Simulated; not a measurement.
**In3Se: debugging inputs**

Aim, for In3Se: alter the input in ways that users do by mistake, and trace each outcome to its cause.

Program: an electronic-structure code. Level of theory: DFT PBEsol, scalar-relativistic, plane waves, PAW for the base; runs at other levels say so in their headings and inputs. These are calculated values, not measurements.

3 further runs of the same task are left out: 2 that didn't finish, 1 set aside as unsound or not needed. Runs told in other sessions of the task aren't counted.

### 1 Starting point

It takes space group Pm-3m (No. 221, cubic). Conventional cell: a = 4.804 Å, b = 4.804 Å, c = 4.804 Å, α = 90.00°, β = 90.00°, γ = 90.00°. In (site symmetry 4/mmm) is surrounded by 8 In at 3.40 Å and 4 Se at 3.40 Å. Se (site symmetry m-3m) has 12 In at 3.40 Å in its first shell of neighbours.

As a file:

```cif
data_structure
_symmetry_space_group_name_H-M 'Pm-3m'
_symmetry_Int_Tables_number 221
_cell_length_a 4.8038
_cell_length_b 4.8038
_cell_length_c 4.8038
_cell_angle_alpha 90.000
_cell_angle_beta 90.000
_cell_angle_gamma 90.000
_cell_volume 110.85
loop_
_atom_site_label
_atom_site_type_symbol
_atom_site_symmetry_multiplicity
_atom_site_Wyckoff_symbol
_atom_site_fract_x
_atom_site_fract_y
_atom_site_fract_z
_atom_site_occupancy
In1 In 3 c 0.00000 0.50000 0.50000 1
Se1 Se 1 a 0.00000 0.00000 0.00000 1
```

Source of the structure: the Materials Project (structure only). It is taken as it stands there.

### 2 The base run, which the others are set against

File input.yaml:

```yaml
crystal:
  lattice:
    - [4.803758, 0.0, 0.0]
    - [0.0, 4.803758, 0.0]
    - [0.0, 0.0, 4.803758]
  atoms:
    - { symbol: In, position: [0.0, 0.5, 0.5] }
    - { symbol: In, position: [0.5, 0.0, 0.5] }
    - { symbol: In, position: [0.5, 0.5, 0.0] }
    - { symbol: Se, position: [0.0, 0.0, 0.0] }
basis:
  ecutwfc: 420
kpoints:
  mp_grid: { grid: [10, 10, 10] }
hamiltonian:
  xc: pbesol
scf:
  occupations: { method: gaussian, width: 0.1 }
output:
  forces: true
  stress: true
  eigenvalues: true
  populations: true
  write_density: true
  write_potential: true
  elf: true
  volumetric_format: npy
```

It was run beforehand and gave: -5500.1930 eV/atom at zero smearing, pressure -2.99 GPa, largest force 0.000 eV/Å, no gap on the mesh, in 8 SCF cycles and 18 s.

The trials below also drop the population analysis, and some take a cap on SCF cycles, a coarser mesh or a wider smearing so that they end quickly.

### 3 Trial 1: the input is changed

input.yaml, as its differences from that of step 2:

```diff
@@ -18,2 +18,4 @@
   occupations: { method: gaussian, width: 0.1 }
+  max_iter: 12
+  convergence: { dr2_threshold: "1e-19 eV" }
 output:
@@ -22,6 +24 @@
   eigenvalues: true
-  populations: true
-  write_density: true
-  write_potential: true
-  elf: true
-  volumetric_format: npy
```

Run with:

```
$ dft run input.yaml --threads 1 --pin off --max-ram 2560MiB --backend cpu --events-out ev --progress --plain --runs-dir out
```

The log of the run:

```text
Warning: RAYON_NUM_THREADS=1 ignored (pool sized by the plan → 1); use --threads N
Engine: dft, aarch64-unknown-linux-gnu
Pseudopotentials: kind: paw
Pseudopotential: In, paw, valence charge 13, recommended cutoff 420 eV (normal), In.paw
Pseudopotential: Se, paw, valence charge 16, recommended cutoff 420 eV (normal), Se.paw
Functional definition: PBEsol
  exchange = pbesol_x
  correlation = pbesol_c
Crystal: 4 atoms, lattice volume = 110.852 Å³
Basis set: ecut = 420 eV, 2109 PW (Γ), exchange–correlation on 72×72×72 points (8 copies of the dense FFT grid, shifted against one another)
Bands: 33, of which v1, the nominal top of the filled ones, is band 28 counted from 1 (27 counted from 0)
Symmetry: 48 space group operations
Space group: Pm-3m (ITA 221), of the structure as read, at distance tolerance 4.8e-5 Å
k-points: 56 of 1000
Non-local potential: In, projectors of the file, l = 0: 2, l = 1: 2, l = 2: 2, l = 3: 2
Non-local potential: Se, projectors of the file, l = 0: 2, l = 1: 2, l = 2: 3, l = 3: 1
PAW form: soft (Blöchl's): semilocal exchange-correlation on the pseudo side does not see the compensation charge
PAW frozen core: In, regenerated for the run's functional, and the local potential with it (the file was generated under x = pbe(κ = 0.804, μ = 0.2195149727645171), c = pbe(β = 0.06672455060314922))
PAW frozen core: Se, regenerated for the run's functional, and the local potential with it (the file was generated under x = pbe(κ = 0.804, μ = 0.2195149727645171), c = pbe(β = 0.06672455060314922))
PAW one-centre angular grid: In, 590 points (default); XC on 64 Gauss nodes
PAW one-centre angular grid: Se, 590 points (default); XC on 64 Gauss nodes
Initial density: superposition of atomic densities (neutral atoms: chi_scale 0, normalization atom), corrected by the library's trained network
Initial wavefunctions: pseudopotential atomic-orbital guess
Functional: x = pbesol(κ = 0.804, μ = 0.12345679012345678), c = pbesol(β = 0.046)
SCF iter   1: F=—  HF=-22000.791111 eV  |F-HF|=—  |Δ(HF+E_count)|=         —  Δρ=3.85e-3  dr2=3.82e-2  ethr=1.77e-3  ⟨swp⟩=6.9  Hψ=7498  notcnv=0
preconditioner: auto → Kerker (q_TF=auto, 2.428 Å⁻¹)  [metal: Δε(μ)=0.014 eV  Ē_g=13.650 eV  σ=0.100 eV  W_gap=0.08  n_scr=26 (ndim 8)  ℏωp=23.7 eV  f_vac=0.000  D(μ)=2.00/eV (n_scr^D=6)]
SCF iter   2: F=—  HF=-22000.779233 eV  |F-HF|=—  |Δ(HF+E_count)|=   1.19e-2  Δρ=1.85e-3  dr2=9.16e-3  ethr=6.95e-5  ⟨swp⟩=1.1  Hψ=2300  notcnv=0
SCF iter   3: F=—  HF=-22000.776944 eV  |F-HF|=—  |Δ(HF+E_count)|=   2.29e-3  Δρ=6.20e-4  dr2=1.10e-3  ethr=1.67e-5  ⟨swp⟩=2.8  Hψ=3348  notcnv=0  defer=3
SCF iter   4: F=—  HF=-22000.776720 eV  |F-HF|=—  |Δ(HF+E_count)|=   2.24e-4  Δρ=3.53e-4  dr2=2.81e-4  ethr=2.00e-6  ⟨swp⟩=1.9  Hψ=2000  notcnv=0  defer=3
SCF iter   5: F=—  HF=-22000.776644 eV  |F-HF|=—  |Δ(HF+E_count)|=   7.57e-5  Δρ=1.05e-4  dr2=1.80e-5  ethr=5.10e-7  ⟨swp⟩=2.0  Hψ=2155  notcnv=0  defer=3
SCF iter   6: F=—  HF=-22000.776652 eV  |F-HF|=—  |Δ(HF+E_count)|=   7.55e-6  Δρ=6.72e-5  dr2=4.31e-6  ethr=3.27e-8  ⟨swp⟩=2.0  Hψ=3332  notcnv=0  defer=3
SCF iter   7: F=—  HF=-22000.776645 eV  |F-HF|=—  |Δ(HF+E_count)|=   7.04e-6  Δρ=1.55e-5  dr2=3.26e-7  ethr=7.83e-9  ⟨swp⟩=2.0  Hψ=3314  notcnv=0  defer=3
SCF iter   8: F=—  HF=-22000.776645 eV  |F-HF|=—  |Δ(HF+E_count)|=   5.43e-8  Δρ=3.91e-6  dr2=1.77e-8  ethr=5.92e-10  ⟨swp⟩=2.0  Hψ=3332  notcnv=0  defer=3
SCF iter   9: F=—  HF=-22000.776645 eV  |F-HF|=—  |Δ(HF+E_count)|=   2.16e-9  Δρ=6.56e-7  dr2=7.01e-10  ethr=3.22e-11  ⟨swp⟩=2.0  Hψ=3324  notcnv=0  defer=3
SCF iter  10: F=—  HF=-22000.776645 eV  |F-HF|=—  |Δ(HF+E_count)|=  1.02e-10  Δρ=1.60e-7  dr2=4.19e-11  ethr=1.27e-12  ⟨swp⟩=4.8  Hψ=6623  notcnv=0
SCF iter  11: F=—  HF=-22000.776645 eV  |F-HF|=—  |Δ(HF+E_count)|=    0.00e0  Δρ=3.19e-8  dr2=1.22e-12  ethr=1.00e-12  ⟨swp⟩=1.0  Hψ=3943  notcnv=0
SCF iter  12: F=—  HF=-22000.776645 eV  |F-HF|=—  |Δ(HF+E_count)|=  7.28e-12  Δρ=7.07e-9  dr2=5.94e-14  ethr=1.00e-12  ⟨swp⟩=1.0  Hψ=4215  notcnv=0
Error: did not converge after 12 iterations: dr2 = 5.94e-14 (threshold 1.00e-19), under the density mixer `msr1`, which `scf.mixing.algorithm: auto` chose by the deck's other keys (type `scf.mixing.algorithm: msr1` to keep it); raise `scf.max_iter`, which need not help a stalled SCF, or adjust the mixing (`scf.mixing`) or, under a smearing, its width (`scf.occupations.width`, in either direction: another width is another result); this SCF holds its density and magnetisation to the symmetry operations that it keeps, and cannot end on a state that breaks one of them: if the state sought breaks one, re-run with `crystal.symmetry.detect: false`, without `crystal.symmetry.time_reversal: true`, on a non-collinear deck whose state breaks time reversal, with `crystal.symmetry.time_reversal: false` beside it (there exact exchange or a DFT+U term alone can polarise the run; a magnetic state wants starting moments), where the deck allows it (that run may end on another state, and need not converge either); this run sums exchange and correlation on more points than the dense box has (`basis.xc_grid`), where a deck that converges on the dense box may not converge: try another level (where the key is left out runs that use forces, runs that use the stress, dielectric runs by a finite field, finite-displacement phonons, runs of phonons.displacement_patterns under a GGA or a meta-GGA, phonons by method: dfpt, dielectric runs by the response, runs on support functions, runs on PAW files under a meta-GGA or a hybrid on one, runs at kind: all_electron or under a hybrid on a GGA, runs under a text's formulas of a gradient, and runs on PAW files that evaluate rPW86 or Becke's exchange or LYP's correlation can take a finer level, which can go by the root key accuracy; a number is taken as typed), or, where it is served, `1`, the dense box, on which forces and the stress change with where the atoms sit on the grid; a lower level also moves a field's Born charges, by the response (dielectric, § Limitations, in the input reference) or by a finite field; under a meta-GGA, try another mixer (`scf.mixing.algorithm: anderson` or `broyden`); mind that the stability of the state on which such a run converges can go unchecked at the default of `scf.lower_state_search`; see `basis.xc_grid`, Limitations — the other mixer that `auto` picks from is left to try (`scf.mixing.algorithm: broyden`); it can need more iterations, either can converge an SCF that the other leaves open, and the two can end on different states; the input reference at `scf.mixing.algorithm` says more, and from which start to try it
```

Run time: 17 s. Hardware: 1 thread of Arm Neoverse V1, shared host; peak memory 0.42 GiB.

What went wrong: The run ended without meeting its threshold. The fault is an SCF threshold too tight for the iterations allowed. The residual can't fall so far within the iterations allowed. The cure is the default threshold.

### 4 Trial 2: an altered input

input.yaml, as its differences from that of step 2:

```diff
@@ -16,2 +16,3 @@
   xc: pbesol
+  hubbard: { sites: [{ species: Fe, l: d, u_eff: 4.0 }] }
 scf:
@@ -22,6 +23 @@
   eigenvalues: true
-  populations: true
-  write_density: true
-  write_potential: true
-  elf: true
-  volumetric_format: npy
```

Run with:

```
$ dft run input.yaml --threads 1 --pin off --max-ram 2560MiB --backend cpu --events-out ev --progress --plain --runs-dir out
```

The log of the run:

```text
Error: inconsistent input (hamiltonian.hubbard.sites[].species, crystal.atoms): hamiltonian.hubbard: Fe is not a species of this cell
```

Wall time 0.23 s (1 thread of Arm Neoverse V1, shared host); peak memory 0.083 GiB.

What went wrong: The input was turned down. The fault is a Hubbard U on a species that isn't in the cell. The entry names no atom of the cell. The cure is the entry removed.

### 5 Trial 3: the input is changed

input.yaml, as its differences from that of step 2:

```diff
@@ -18,2 +18,3 @@
   occupations: { method: gaussian, width: 0.1 }
+  n_extra_bands: 0
 output:
@@ -22,6 +23 @@
   eigenvalues: true
-  populations: true
-  write_density: true
-  write_potential: true
-  elf: true
-  volumetric_format: npy
```

Run with:

```
$ dft run input.yaml --threads 1 --pin off --max-ram 2560MiB --backend cpu --events-out ev --progress --plain --runs-dir out
```

The log of the run:

```text
Error: inconsistent input (scf.n_extra_bands, scf.occupations.method): n_bands = 28 leaves no empty band above the 28 bands per channel that the deck's 55 electrons occupy, and the occupations search for the Fermi level (a smearing at a finite width, or tetrahedra): a level found among occupied bands alone can fill a metal as an insulator; raise scf.n_extra_bands until at least 29 bands are solved (omitted, it auto-derives to 33) (see scf.n_extra_bands in the input reference)
```

It took 0.18 s on 1 thread of Arm Neoverse V1, shared host; peak memory 0.08 GiB.

**Diagnosis.** The program refused the input before any cycle. The fault is no empty bands beside a smearing. A smearing spreads electrons over states above the Fermi level, and these must be among the bands solved. Remedy: more bands, as the default count gives.

### 6 What came out

```
quantity                                                                 value
 trial 1  an SCF threshold too tight for the iterations allowed: not converged
 trial 2              a Hubbard U on a species that isn't in the cell: refused
 trial 3                             no empty bands beside a smearing: refused
```

In words: Of the 3 altered inputs in this session: 2 refused and 1 not converged or ended by an error.
